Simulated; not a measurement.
## Molecular dynamics of K₂Si₄O₉

The input (input.yaml):

```yaml
accuracy: low
crystal:
  lattice:
    - [4.938905, 0.0, 0.0]
    - [0.134549, 8.345336, 0.0]
    - [0.067522, 3.918519, 11.473211]
  atoms:
    - { symbol: K, position: [0.7426202, 0.5868973, 0.3476364] }
    - { symbol: K, position: [0.2573798, 0.4131027, 0.6523636] }
    - { symbol: K, position: [0.2366156, 0.9358106, 0.1387562] }
    - { symbol: K, position: [0.7633844, 0.0641894, 0.8612438] }
    - { symbol: Si, position: [0.7161043, 0.1836638, 0.554011] }
    - { symbol: Si, position: [0.2050799, 0.4423005, 0.1460389] }
    - { symbol: Si, position: [0.2107148, 0.1995571, 0.399322] }
    - { symbol: Si, position: [0.2838957, 0.8163362, 0.445989] }
    - { symbol: Si, position: [0.7892852, 0.8004429, 0.600678] }
    - { symbol: Si, position: [0.7949201, 0.5576995, 0.8539611] }
    - { symbol: Si, position: [0.7063478, 0.670917, 0.0630831] }
    - { symbol: Si, position: [0.2936522, 0.329083, 0.9369169] }
    - { symbol: O, position: [0.7142183, 0.6509909, 0.7190548] }
    - { symbol: O, position: [0.9018662, 0.2296432, 0.4344264] }
    - { symbol: O, position: [0.3940314, 0.6046269, 0.0927353] }
    - { symbol: O, position: [0.2857817, 0.3490091, 0.2809452] }
    - { symbol: O, position: [0.4037773, 0.2116323, 0.5032945] }
    - { symbol: O, position: [0.0981337, 0.7703568, 0.5655736] }
    - { symbol: O, position: [0.5962227, 0.7883677, 0.4967055] }
    - { symbol: O, position: [0.7595477, 0.6918951, 0.9246024] }
    - { symbol: O, position: [0.6059686, 0.3953731, 0.9072647] }
    - { symbol: O, position: [0.2404523, 0.3081049, 0.0753975] }
    - { symbol: O, position: [0.8934795, 0.5075155, 0.14071] }
    - { symbol: O, position: [0.2433118, 0.0199966, 0.3764183] }
    - { symbol: O, position: [0.1065205, 0.4924845, 0.85929] }
    - { symbol: O, position: [0.768125, 0.2954683, 0.6330678] }
    - { symbol: O, position: [0.7566882, 0.9800034, 0.6235817] }
    - { symbol: O, position: [0.231875, 0.7045317, 0.3669322] }
    - { symbol: O, position: [0.2489456, 0.1626281, 0.907337] }
    - { symbol: O, position: [0.7510544, 0.8373719, 0.092663] }
basis:
  ecutwfc: 420.0
kpoints:
  mp_grid: { grid: [2, 1, 1] }
hamiltonian:
  xc: pbesol
scf:
  occupations: { method: fermi_dirac, width: 0.05 }
  lower_state_search: "off"
md:
  timestep: 1
  n_steps: 240
  ensemble: nvt_langevin
  temperature: 1500.0
  initial_velocities: maxwell_boltzmann
  seed: 393857
  friction: 0.005
```

Run as:

```bash
$ dft run input.yaml --threads 1 --pin off --max-ram 3072MiB --backend cpu --events-out ev --progress --plain --runs-dir out
```

It starts from an unrelaxed structure (largest force component 0.33 eV/Å).

Output, in part (step lines):

```
md step     0: t =     0.00 fs  T =  1450.0 K  F+E_penalty+E_count = -21166.07739805 eV  E_kin = 5.622810 eV  (9 SCF iters)
md step     1: t =     1.00 fs  T =  1469.6 K  F+E_penalty+E_count = -21166.03404289 eV  E_kin = 5.698826 eV  (9 SCF iters)
md step     2: t =     2.00 fs  T =  1473.0 K  F+E_penalty+E_count = -21165.89503694 eV  E_kin = 5.711831 eV  (9 SCF iters)
md step     3: t =     3.00 fs  T =  1413.7 K  F+E_penalty+E_count = -21165.67923727 eV  E_kin = 5.482051 eV  (9 SCF iters)
md step     4: t =     4.00 fs  T =  1306.1 K  F+E_penalty+E_count = -21165.41945920 eV  E_kin = 5.064720 eV  (9 SCF iters)
md step     5: t =     5.00 fs  T =  1228.1 K  F+E_penalty+E_count = -21165.14893373 eV  E_kin = 4.762360 eV  (6 SCF iters)
md step     6: t =     6.00 fs  T =  1203.6 K  F+E_penalty+E_count = -21164.88530101 eV  E_kin = 4.667292 eV  (6 SCF iters)
md step     7: t =     7.00 fs  T =  1142.2 K  F+E_penalty+E_count = -21164.64658249 eV  E_kin = 4.429286 eV  (6 SCF iters)
[... lines left out ...]
md step   240: t =   240.00 fs  T =  1422.6 K  F+E_penalty+E_count = -21161.91044162 eV  E_kin = 5.516677 eV  (9 SCF iters)
```

The steps, from the saved trajectory:

```csv
time (fs),T (K),potential energy less start (eV)
0.0,1450,0.000
8.0,1085,1.628
16.0,900,2.276
24.0,730,2.979
32.0,827,2.737
40.0,955,2.502
48.0,977,2.998
56.0,733,4.084
64.0,834,4.175
72.0,949,3.900
80.0,1122,3.757
88.0,1207,3.850
96.0,878,4.561
104.0,1092,4.254
112.0,1069,4.520
120.0,1202,4.287
128.0,1445,3.406
136.0,1415,3.665
144.0,1308,4.412
152.0,1370,4.360
160.0,1408,4.492
168.0,1451,4.410
176.0,1417,4.760
184.0,1342,4.523
192.0,1418,4.213
200.0,1440,4.877
208.0,1379,5.159
216.0,1255,5.069
224.0,1432,4.490
232.0,1134,5.539
240.0,1423,4.167
```

All steps were run. A run of 0.24 ps of so small a system gives no equilibrium averages. Limits of this set-up: coarse k mesh, low accuracy level.

Mean squared displacements from the first frame to the last, about the centre of mass: K 0.08 Å², Si 0.05 Å², O 0.43 Å².

Last frame:

```xyz
30
Lattice="4.9389 0.0000 0.0000 0.1345 8.3453 0.0000 0.0675 3.9185 11.4732" Properties=species:S:1:pos:R:3
K 3.814 6.884 3.993
K 0.978 6.553 7.511
K 1.069 8.844 1.748
K 3.726 4.391 10.058
Si 3.251 4.315 6.368
Si 0.925 4.834 1.574
Si 0.660 3.739 4.625
Si 0.877 9.051 5.253
Si 3.273 9.593 6.787
Si 3.573 8.495 9.736
Si 3.188 6.417 0.622
Si 1.224 6.819 10.689
O 3.550 8.550 8.029
O 4.235 4.391 5.082
O 1.617 6.231 1.138
O 0.713 4.351 3.101
O 1.877 4.181 5.545
O -0.804 9.038 5.447
O 1.643 9.462 6.598
O 3.232 9.923 10.414
O 2.566 7.203 9.929
O 1.701 3.552 0.760
O 4.180 5.162 1.304
O 0.869 2.120 4.373
O 0.181 8.121 10.127
O 3.246 5.283 7.702
O 3.719 11.211 7.004
O 1.390 7.580 4.727
O 0.844 5.298 10.933
O 3.678 7.738 1.247
```

Time of the run: 12 min on 1 thread of AMD EPYC 9R14 (Zen 4), on a shared host, peak memory 0.83 GiB.
